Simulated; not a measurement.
# ThH3 (I4/mmm): from the first guess to the electronic structure

What volume does ThH3 (I4/mmm) take, and is it a metal or an insulator at this level? The pressure is brought towards zero step by step, and the electronic structure follows.

Method: DFT LDA, scalar-relativistic, plane waves, PAW.

2 further runs of the same task are left out: 2 set aside as unsound or not needed.

## (1) The system as given

It takes space group I4/mmm (No. 139, tetragonal). The conventional cell has a = 3.611 Å, b = 3.611 Å, c = 6.778 Å, α = 90.00°, β = 90.00°, γ = 90.00°. H (site symmetry -4m2) is surrounded by 8 H at 2.48 to 2.55 Å and 4 Th at 2.48 Å. H (site symmetry 4/mmm) is surrounded by 8 H at 2.48 Å and 4 Th at 2.55 Å. Around Th (site symmetry 4/mmm) lie 12 H at 2.48 to 2.55 Å.

Coordinates:

```xyz
4
Lattice="-1.8057 1.8057 3.3889 1.8057 -1.8057 3.3889 1.8057 1.8057 -3.3889" Properties=species:S:1:pos:R:3 pbc="T T T"
H     0.0000    1.8057    1.6945
H     1.8057    0.0000    1.6945
H     0.0000    0.0000    3.3889
Th    0.0000    0.0000    0.0000
```

## (2) The first run (LDA, 8×8×8 mesh)

File input.yaml:

```yaml
crystal:
  lattice:
    - [-1.8056696414, 1.8056696414, 3.3889423907]
    - [1.8056696414, -1.8056696414, 3.3889423907]
    - [1.8056696414, 1.8056696414, -3.3889423907]
  atoms:
    - { symbol: H, position: [0.75, 0.25, 0.5] }
    - { symbol: H, position: [0.25, 0.75, 0.5] }
    - { symbol: H, position: [0.5, 0.5, 0.0] }
    - { symbol: Th, position: [0.0, 0.0, 0.0] }
basis:
  ecutwfc: 420
  ecutrho_ratio: 4
kpoints:
  mp_grid: { grid: [8, 8, 8] }
hamiltonian:
  xc: lda
scf:
  occupations: { method: gaussian, width: 0.05 }
output:
  forces: true
  stress: true
  eigenvalues: true
```

Launch:

```bash
dft run input.yaml --threads 4 --pin off --max-ram 4096MiB --backend cpu --events-out ev --progress --plain --runs-dir out
```

The program printed, cut to the lines that bear on the results:

```text
Warning: RAYON_NUM_THREADS=4 ignored (pool sized by the plan → 4); use --threads N
[...]
Pseudopotentials: kind: paw
Pseudopotential: H, paw, valence charge 1, recommended cutoff 420 eV (normal), H.paw
Pseudopotential: Th, paw, valence charge 12, recommended cutoff 420 eV (normal), Th.paw
Functional definition: SPW92
[...]
Crystal: 4 atoms, lattice volume = 44.198 Å³
Basis set: ecut = 420 eV, 871 PW (Γ)
Bands: 12, of which v1, the nominal top of the filled ones, is band 8 counted from 1 (7 counted from 0)
Symmetry: 16 space group operations
Space group: I4/mmm (ITA 139), of the structure as read, at distance tolerance 3.5e-5 Å
k-points: 59 of 512
[...]
Free energy (F): -12921.036380 eV
[...]
E sigma→0 (E₀):  -12921.035585 eV
Entropy (-TS):   -0.001590 eV (-0.397 meV/atom)
Fermi energy:    12.172517 eV
[...]
--- Forces (eV/Å), atoms counted from 1 ---
  atom   1  H     -0.00000000     0.00000000     0.00000000
  atom   2  H      0.00000000     0.00000000     0.00000000
  atom   3  H      0.00000000     0.00000000     0.00000000
  atom   4  Th     0.00000000     0.00000000     0.00000000
[...]
--- Stress (GPa, compression-positive) ---
      -11.959361       0.000000       0.000000
        0.000000     -11.959361       0.000000
        0.000000       0.000000     -11.101257
  P = ⅓ Tr σ = -11.6733 GPa (-116.733 kbar)
--- Band table (eV; the first three rows and the last of 59) ---
  k-point 0: bands = ["-28.1586", "-5.7246", "-5.3337", "-5.3337", "3.2905", "9.0641", "9.3723", "10.9697", "12.6649", "13.2573", "13.2573", "13.4020"]
[...]
```

Run time: 1.2 s. Hardware: 4 threads of an x86-64 CPU, shared host; peak memory 0.4 GiB.

Read off: volume 11.049 Å³/atom, pressure -11.67 GPa, no gap.

## (3) Shape and atoms relaxed at this volume (LDA, 8×8×8 mesh)

Changes to input.yaml since step 2:

```diff
@@ -23 +23,5 @@
   eigenvalues: true
+relax:
+  f_tol: 0.04
+  max_steps: 40
+  cell: { stress_tol: 0.4, fix: [volume] }
```

Launch:

```bash
dft run input.yaml --threads 4 --pin off --max-ram 4096MiB --backend cpu --events-out ev --progress --plain --runs-dir out
```

The program printed:

```text
Warning: RAYON_NUM_THREADS=4 ignored (pool sized by the plan → 4); use --threads N
Engine: dft, x86_64-unknown-linux-gnu
[... 4 set-up lines as earlier in the session ...]
  exchange = slater_x
  correlation = pw_c
Crystal: 4 atoms, lattice volume = 44.198 Å³
Basis set: ecut = 420 eV, 871 PW (Γ)
Bands: 12, of which v1, the nominal top of the filled ones, is band 8 counted from 1 (7 counted from 0)
[... 2 set-up lines as earlier in the session ...]
k-points: 59 of 512
Non-local potential: H, projectors of the file, l = 0: 2, l = 1: 1
Non-local potential: Th, projectors of the file, l = 0: 3, l = 1: 2, l = 2: 2, l = 3: 3
PAW form: soft (Blöchl's): semilocal exchange-correlation on the pseudo side does not see the compensation charge
PAW frozen core: Th, regenerated for the run's functional, and the local potential with it (the file was generated under x = pbe(κ = 0.804, μ = 0.2195149727645171), c = pbe(β = 0.06672455060314922))
PAW one-centre angular grid: H, 110 points (default); XC on 64 Gauss nodes
PAW one-centre angular grid: Th, 590 points (default); XC on 64 Gauss nodes
Initial density: superposition of atomic densities (neutral atoms: chi_scale 0, normalization atom), corrected by the library's trained network
Initial wavefunctions: pseudopotential atomic-orbital guess
Functional: x = slater, c = lda
SCF iter   1: F=—  HF=-12921.056876 eV  |F-HF|=—  |Δ(HF+E_count)|=         —  Δρ=1.27e-2  dr2=6.01e-2  ethr=1.77e-3  ⟨swp⟩=4.1  Hψ=3396  notcnv=0
preconditioner: auto → none  [insulator: Δε(μ)=0.048 eV  Ē_g=11.736 eV  σ=0.050 eV  W_gap=0.51  n_scr=10 (ndim 8)  ℏωp=20.1 eV  f_vac=0.000  D(μ)=1.40/eV (n_scr^D=10)  ε∞_Penn≈3.9]
SCF iter   2: F=—  HF=-12921.037847 eV  |F-HF|=—  |Δ(HF+E_count)|=   1.90e-2  Δρ=3.63e-3  dr2=4.48e-3  ethr=4.01e-4  ⟨swp⟩=2.3  Hψ=1616  notcnv=0  defer=15
SCF iter   3: F=—  HF=-12921.036491 eV  |F-HF|=—  |Δ(HF+E_count)|=   1.36e-3  Δρ=1.31e-3  dr2=4.35e-4  ethr=2.99e-5  ⟨swp⟩=2.9  Hψ=1368  notcnv=0  defer=15
SCF iter   4: F=—  HF=-12921.036379 eV  |F-HF|=—  |Δ(HF+E_count)|=   1.12e-4  Δρ=2.24e-4  dr2=6.63e-6  ethr=2.90e-6  ⟨swp⟩=2.0  Hψ=886  notcnv=0  defer=15
SCF iter   5: F=—  HF=-12921.036380 eV  |F-HF|=—  |Δ(HF+E_count)|=   1.21e-6  Δρ=1.85e-5  dr2=1.23e-7  ethr=4.42e-8  ⟨swp⟩=2.3  Hψ=1048  notcnv=0  defer=15
SCF iter   6: F=-12921.036380 eV  HF=-12921.036380 eV  |F-HF|=4.31e-10  |Δ(HF+E_count)|=   3.05e-8  Δρ=3.88e-6  dr2=3.12e-9  ethr=6.67e-10  ⟨swp⟩=5.8  Hψ=2661  notcnv=0
SCF 1 converged in 6 iterations: F = -12921.036380 eV  dr2 = 3.12e-9
relax step   1: F+E_penalty+E_count = -12921.03638002 eV  Δ(F+E_penalty+E_count) = +0.000e0 eV  max|allowed force component| = 1.626e-19 eV/Å  Δτ_max = 0.0000 Å  P = -11.673 GPa  Ω = 44.198 Å³  fix = [volume]  reactions: volume -11.673 GPa  (6 SCF iters, dr2 threshold 1.00e-7 eV, accepted)
[... 9 lines left out ...]
relax step   2: F+E_penalty+E_count = -12921.03668358 eV  Δ(F+E_penalty+E_count) = -3.036e-4 eV  max|allowed force component| = 4.066e-19 eV/Å  Δτ_max = 0.0000 Å  P = -11.562 GPa  Ω = 44.198 Å³  energy of the carried Pulay correction = +1.908e-5 eV  fix = [volume]  reactions: volume -11.562 GPa  (4 SCF iters, dr2 threshold 4.00e-7 eV, accepted)
[... 7 lines left out ...]
relax step   3: F+E_penalty+E_count = -12921.03706447 eV  Δ(F+E_penalty+E_count) = -3.809e-4 eV  max|allowed force component| = 3.795e-19 eV/Å  Δτ_max = 0.0000 Å  P = -11.612 GPa  Ω = 44.198 Å³  energy of the carried Pulay correction = +1.085e-5 eV  fix = [volume]  reactions: volume -11.612 GPa  (4 SCF iters, dr2 threshold 4.00e-7 eV, accepted)
[... 7 lines left out ...]
relax step   4: F+E_penalty+E_count = -12921.03706060 eV  Δ(F+E_penalty+E_count) = +3.875e-6 eV  max|allowed force component| = 1.626e-19 eV/Å  Δτ_max = 0.0000 Å  P = -11.612 GPa  Ω = 44.198 Å³  fix = [volume]  reactions: volume -11.612 GPa  stress off target by 3.08e-3 GPa on what of the cell is left free  SCF on the basis re-selected at this cell (its energy is not comparable with the rows above)  (3 SCF iters)
basis re-selected at this cell: Δ(F+E_penalty+E_count) = +3.875e-6 eV, ΔP = -0.000 GPa vs the last step (what re-selecting the basis moved, of the pressure what is left beyond the Pulay correction that the steps carried, after the strain that the cell walked since its last selection, with what the two solves' SCF thresholds leave and, on support functions, any second-order correction that the steps lacked; it is no measure of the basis error at this ecutwfc). This SCF's stress stands 3.08e-3 GPa from its target on what of the cell is left free (relax.cell.stress_tol is 4.00e-1 GPa) and its largest allowed force component is 1.63e-19 eV/Å (relax.f_tol is 4.00e-2 eV/Å): within both
SCF converged after 3 iterations
Free energy (F): -12921.037061 eV
Harris-Foulkes:  -12921.037061 eV  (|F-HF|=3.27e-11)
Internal energy: -12921.035228 eV  (E = F + TS)
E sigma→0 (E₀):  -12921.036144 eV
Entropy (-TS):   -0.001832 eV (-0.458 meV/atom)
Fermi energy:    12.163127 eV
--- Per-component energies (eV) ---
  E_band       = -36.458733
  E_kinetic    = 262.638421
  E_local      = -387.474202  (includes V_loc(G=0)·N_el)
  E_nonlocal   = 165.053796
  E_hartree    = 93.298272
  E_xc         = -412.196150
  E_vxc        = -212.749365  (∫ρ·V_xc dr)
  E_paw        = -11691.334968  (= ΣΔE_a)
  E_vpaw       = -50.520740  (= ΣTr[D̂ρ^β])
  E_aug_tail   = -0.003209  (compensation charges beyond the density's cutoff)
  E_ewald      = -951.258068
  E_core_change = 0.240879  (= ΣΔE_core)
  E_smearing   = -0.001832  (= −TS)
  E_closure    = 0.000000  (closes the sum)
  Σ components = -12921.037061   (vs F -12921.037061, Δ=0.00e0)
--- Forces (eV/Å), atoms counted from 1 ---
  atom   1  H     -0.00000000    -0.00000000     0.00000000
  atom   2  H      0.00000000     0.00000000     0.00000000
  atom   3  H     -0.00000000     0.00000000    -0.00000000
  atom   4  Th     0.00000000     0.00000000     0.00000000
  max |Σ_I F_I| component: 2.17e-19 eV/Å
--- Stress (GPa, compression-positive) ---
      -11.613353       0.000000       0.000000
        0.000000     -11.613353       0.000000
        0.000000      -0.000000     -11.608730
  P = ⅓ Tr σ = -11.6118 GPa (-116.118 kbar)
--- Band table (eV; the first three rows and the last of 59) ---
  k-point 0: bands = ["-28.1635", "-5.7377", "-5.3287", "-5.3287", "3.2925", "9.1002", "9.2724", "10.9393", "12.6562", "13.3057", "13.3057", "13.4026"]
  k-point 1: bands = ["-28.1402", "-5.7423", "-5.6135", "-5.4931", "3.9894", "8.4143", "9.4194", "11.4600", "12.1451", "12.8198", "13.5315", "13.7232"]
  k-point 2: bands = ["-28.0842", "-6.1477", "-5.8650", "-5.7563", "5.5078", "7.2957", "8.8486", "11.9056", "12.6181", "12.6274", "13.8195", "13.8847"]
  k-point 58: bands = ["-28.1271", "-6.6467", "-5.4564", "-5.4564", "5.8727", "7.4872", "8.0181", "13.4287", "13.5727", "13.5727", "13.6808", "13.6808"]
--- Relaxed structure (3 steps of the walk, 3 accepted, 1 SCFs on fresh bases) ---
  F+E_penalty+E_count = -12921.03706060 eV   max|allowed force component| = 1.626e-19 eV/Å   (the final SCF, on the basis selected at the relaxed cell)
  cell:  # Å, volume = 44.1978 Å³
    - [-1.8005157938659941, 1.8005157938659941, 3.4083713678433067]
    - [1.8005157938659941, -1.8005157938659941, 3.4083713678433067]
    - [1.8005157938659941, 1.8005157938659941, -3.4083713678433067]
  atoms:
    - { symbol: H, position: [0.75, 0.24999999999999994, 0.49999999999999994] }
    - { symbol: H, position: [0.24999999999999994, 0.75, 0.49999999999999994] }
    - { symbol: H, position: [0.49999999999999994, 0.49999999999999994, -1.142724082733289e-34] }
    - { symbol: Th, position: [-3.754716154126474e-35, -6.585435126064223e-35, -3.4140166661494944e-35] }
```

Wall time 4.8 s (4 threads of an x86-64 CPU, shared host); peak memory 0.42 GiB.

Step by step:

```
step  energy from step 1 (meV/atom)  largest force component (eV/Å)  pressure (GPa)  volume (Å³/atom)
   1                            0.0                           0.000          -11.67            11.049
   2                           -0.1                           0.000          -11.56            11.049
   3                           -0.2                           0.000          -11.61            11.049
   4                           -0.2                           0.000          -11.61            11.049
```

Step 1 is the start. Step 4 repeats the geometry before it on a plane-wave basis chosen anew for the final cell, which leaves the energy as it was.

Read off: volume 11.049 Å³/atom, pressure -11.61 GPa, no gap.

## (4) Next volume: 10.497 Å³/atom, shape and atoms relaxed (LDA, 8×8×8 mesh)

Changes to input.yaml since step 3:

```diff
@@ -2,5 +2,5 @@
   lattice:
-    - [-1.8056696414, 1.8056696414, 3.3889423907]
-    - [1.8056696414, -1.8056696414, 3.3889423907]
-    - [1.8056696414, 1.8056696414, -3.3889423907]
+    - [-1.7699926804, 1.7699926804, 3.3505911993]
+    - [1.7699926804, -1.7699926804, 3.3505911993]
+    - [1.7699926804, 1.7699926804, -3.3505911993]
   atoms:
```

Launch:

```bash
dft run input.yaml --threads 4 --pin off --max-ram 4096MiB --backend cpu --events-out ev --progress --plain --runs-dir out
```

The program printed:

```text
Warning: RAYON_NUM_THREADS=4 ignored (pool sized by the plan → 4); use --threads N
[... 7 set-up lines as earlier in the session ...]
Crystal: 4 atoms, lattice volume = 41.988 Å³
Basis set: ecut = 420 eV, 787 PW (Γ)
Bands: 12, of which v1, the nominal top of the filled ones, is band 8 counted from 1 (7 counted from 0)
[... 2 set-up lines as earlier in the session ...]
k-points: 59 of 512
[... 9 set-up lines as earlier in the session ...]
SCF iter   1: F=—  HF=-12921.192100 eV  |F-HF|=—  |Δ(HF+E_count)|=         —  Δρ=1.31e-2  dr2=5.94e-2  ethr=1.77e-3  ⟨swp⟩=4.1  Hψ=3442  notcnv=0
preconditioner: auto → Kerker (q_TF=auto, 2.298 Å⁻¹)  [metal: Δε(μ)=0.026 eV  Ē_g=11.845 eV  σ=0.050 eV  W_gap=0.28  n_scr=10 (ndim 8)  ℏωp=20.7 eV  f_vac=0.000  D(μ)=1.50/eV (n_scr^D=14)]
SCF iter   2: F=—  HF=-12921.176648 eV  |F-HF|=—  |Δ(HF+E_count)|=   1.55e-2  Δρ=6.48e-3  dr2=1.52e-2  ethr=3.96e-4  ⟨swp⟩=2.0  Hψ=1413  notcnv=0  defer=18
SCF iter   3: F=—  HF=-12921.171710 eV  |F-HF|=—  |Δ(HF+E_count)|=   4.94e-3  Δρ=7.53e-4  dr2=1.94e-4  ethr=1.02e-4  ⟨swp⟩=2.0  Hψ=1060  notcnv=0  defer=18
SCF iter   4: F=—  HF=-12921.171690 eV  |F-HF|=—  |Δ(HF+E_count)|=   2.03e-5  Δρ=1.34e-4  dr2=7.05e-6  ethr=1.29e-6  ⟨swp⟩=2.4  Hψ=1137  notcnv=0  defer=18
SCF iter   5: F=—  HF=-12921.171691 eV  |F-HF|=—  |Δ(HF+E_count)|=   1.36e-6  Δρ=2.04e-5  dr2=1.44e-7  ethr=4.70e-8  ⟨swp⟩=2.4  Hψ=1004  notcnv=0  defer=18
SCF iter   6: F=-12921.171691 eV  HF=-12921.171691 eV  |F-HF|=2.09e-10  |Δ(HF+E_count)|=   4.10e-9  Δρ=3.88e-6  dr2=6.08e-9  ethr=6.67e-10  ⟨swp⟩=6.0  Hψ=3021  notcnv=0
SCF 1 converged in 6 iterations: F = -12921.171691 eV  dr2 = 6.08e-9
relax step   1: F+E_penalty+E_count = -12921.17169111 eV  Δ(F+E_penalty+E_count) = +0.000e0 eV  max|allowed force component| = 1.897e-19 eV/Å  Δτ_max = 0.0000 Å  P = -7.741 GPa  Ω = 41.988 Å³  fix = [volume]  reactions: volume -7.741 GPa  (6 SCF iters, dr2 threshold 1.00e-7 eV, accepted)
Initial density: handed on by an earlier stage of this run
Initial wavefunctions: pseudopotential atomic-orbital guess (no wavefunctions were taken with the density)
iter 1 solved again at ethr=2.51e-8 eV; its pass at ethr=3.10e-3 eV (dr2=3.76e-6 eV) is discarded
SCF iter   1: F=—  HF=-12921.171691 eV  |F-HF|=—  |Δ(HF+E_count)|=         —  Δρ=3.80e-6  dr2=5.79e-9  ethr=2.51e-8  ⟨swp⟩=4.1  Hψ=6084  notcnv=0
preconditioner: auto → Kerker (q_TF=auto, 2.298 Å⁻¹)  [metal: Δε(μ)=0.036 eV  Ē_g=11.917 eV  σ=0.050 eV  W_gap=0.39  n_scr=10 (ndim 8)  ℏωp=20.7 eV  f_vac=0.000  D(μ)=1.44/eV (n_scr^D=10)]
SCF iter   2: F=—  HF=-12921.171691 eV  |F-HF|=—  |Δ(HF+E_count)|=   3.22e-7  Δρ=2.57e-6  dr2=2.82e-9  ethr=3.86e-11  ⟨swp⟩=2.5  Hψ=1211  notcnv=0
SCF iter   3: F=-12921.171691 eV  HF=-12921.171691 eV  |F-HF|=3.64e-12  |Δ(HF+E_count)|=  7.28e-12  Δρ=3.20e-7  dr2=1.53e-11  ethr=1.71e-11  ⟨swp⟩=4.7  Hψ=2661  notcnv=0
SCF 2 converged in 3 iterations: F = -12921.171691 eV  dr2 = 1.53e-11
relax step   2: F+E_penalty+E_count = -12921.17169111 eV  Δ(F+E_penalty+E_count) = -5.311e-10 eV  max|allowed force component| = 3.388e-19 eV/Å  Δτ_max = 0.0000 Å  P = -7.741 GPa  Ω = 41.988 Å³  fix = [volume]  reactions: volume -7.741 GPa  stress off target by 3.62e-1 GPa on what of the cell is left free  SCF on the basis re-selected at this cell (its energy is not comparable with the rows above)  (3 SCF iters)
basis re-selected at this cell: Δ(F+E_penalty+E_count) = -5.311e-10 eV, ΔP = +0.000 GPa vs the last step (what re-selecting the basis moved, of the pressure what is left beyond the Pulay correction that the steps carried, after the strain that the cell walked since its last selection, with what the two solves' SCF thresholds leave and, on support functions, any second-order correction that the steps lacked; it is no measure of the basis error at this ecutwfc). This SCF's stress stands 3.62e-1 GPa from its target on what of the cell is left free (relax.cell.stress_tol is 4.00e-1 GPa) and its largest allowed force component is 3.39e-19 eV/Å (relax.f_tol is 4.00e-2 eV/Å): within both
SCF converged after 3 iterations
Free energy (F): -12921.171691 eV
Harris-Foulkes:  -12921.171691 eV  (|F-HF|=3.64e-12)
Internal energy: -12921.169888 eV  (E = F + TS)
E sigma→0 (E₀):  -12921.170790 eV
Entropy (-TS):   -0.001803 eV (-0.451 meV/atom)
Fermi energy:    12.886105 eV
--- Per-component energies (eV) ---
  E_band       = -25.331416
  E_kinetic    = 265.113457
  E_local      = -367.942911  (includes V_loc(G=0)·N_el)
  E_nonlocal   = 165.336383
  E_hartree    = 88.437657
  E_xc         = -413.239680
  E_vxc        = -214.105623  (∫ρ·V_xc dr)
  E_paw        = -11691.449921  (= ΣΔE_a)
  E_vpaw       = -50.604568  (= ΣTr[D̂ρ^β])
  E_aug_tail   = -0.003459  (compensation charges beyond the density's cutoff)
  E_ewald      = -967.662293
  E_core_change = 0.240879  (= ΣΔE_core)
  E_smearing   = -0.001803  (= −TS)
  E_closure    = 0.000000  (closes the sum)
  Σ components = -12921.171691   (vs F -12921.171691, Δ=0.00e0)
--- Forces (eV/Å), atoms counted from 1 ---
  atom   1  H      0.00000000     0.00000000     0.00000000
  atom   2  H     -0.00000000     0.00000000     0.00000000
  atom   3  H     -0.00000000     0.00000000     0.00000000
  atom   4  Th     0.00000000     0.00000000    -0.00000000
  max |Σ_I F_I| component: 8.13e-19 eV/Å
--- Stress (GPa, compression-positive) ---
       -7.560191       0.000000       0.000000
        0.000000      -7.560191       0.000000
        0.000000       0.000000      -8.102745
  P = ⅓ Tr σ = -7.7410 GPa (-77.410 kbar)
--- Band table (eV; the first three rows and the last of 59) ---
  k-point 0: bands = ["-27.2990", "-4.8548", "-4.4060", "-4.4060", "3.8066", "9.7013", "9.9043", "11.6151", "13.3989", "14.0880", "14.0880", "14.2332"]
  k-point 1: bands = ["-27.2700", "-4.8608", "-4.7496", "-4.5984", "4.5706", "8.9902", "10.0609", "12.1821", "12.8413", "13.5904", "14.3760", "14.5745"]
  k-point 2: bands = ["-27.1999", "-5.3754", "-5.0297", "-4.8791", "6.1780", "7.8314", "9.4458", "12.5870", "13.4162", "13.4303", "14.6968", "14.7703"]
  k-point 58: bands = ["-27.2516", "-5.9483", "-4.5592", "-4.5592", "6.4103", "8.0373", "8.8867", "14.2663", "14.4271", "14.4271", "14.5490", "14.5490"]
--- Relaxed structure (1 steps of the walk, 1 accepted, 1 SCFs on fresh bases) ---
  F+E_penalty+E_count = -12921.17169111 eV   max|allowed force component| = 3.388e-19 eV/Å   (the final SCF, on the basis selected at the relaxed cell)
  cell:  # Å, volume = 41.9879 Å³
    - [-1.7699926804, 1.7699926804, 3.3505911993]
    - [1.7699926804, -1.7699926804, 3.3505911993]
    - [1.7699926804, 1.7699926804, -3.3505911993]
  atoms:
    - { symbol: H, position: [0.7500000000000001, 0.24999999999999997, 0.5000000000000001] }
    - { symbol: H, position: [0.24999999999999997, 0.7500000000000001, 0.5000000000000001] }
    - { symbol: H, position: [0.5, 0.5, 0.0] }
    - { symbol: Th, position: [0.0, 0.0, 0.0] }
```

Run time: 2.5 s. Hardware: 4 threads of an x86-64 CPU, shared host; peak memory 0.42 GiB.

How the relaxation went:

```
step  energy from step 1 (meV/atom)  largest force component (eV/Å)  pressure (GPa)  volume (Å³/atom)
   1                            0.0                           0.000           -7.74            10.497
   2                            0.0                           0.000           -7.74            10.497
```

Step 1 is the start. Step 2 repeats the geometry before it on a plane-wave basis chosen anew for the final cell, which leaves the energy as it was. The run keeps the 16 symmetry operations that it found, so it can't reach a distortion that breaks them.

Read off: volume 10.497 Å³/atom, pressure -7.74 GPa, metallic.

(Part 1 of 3 ends here.)
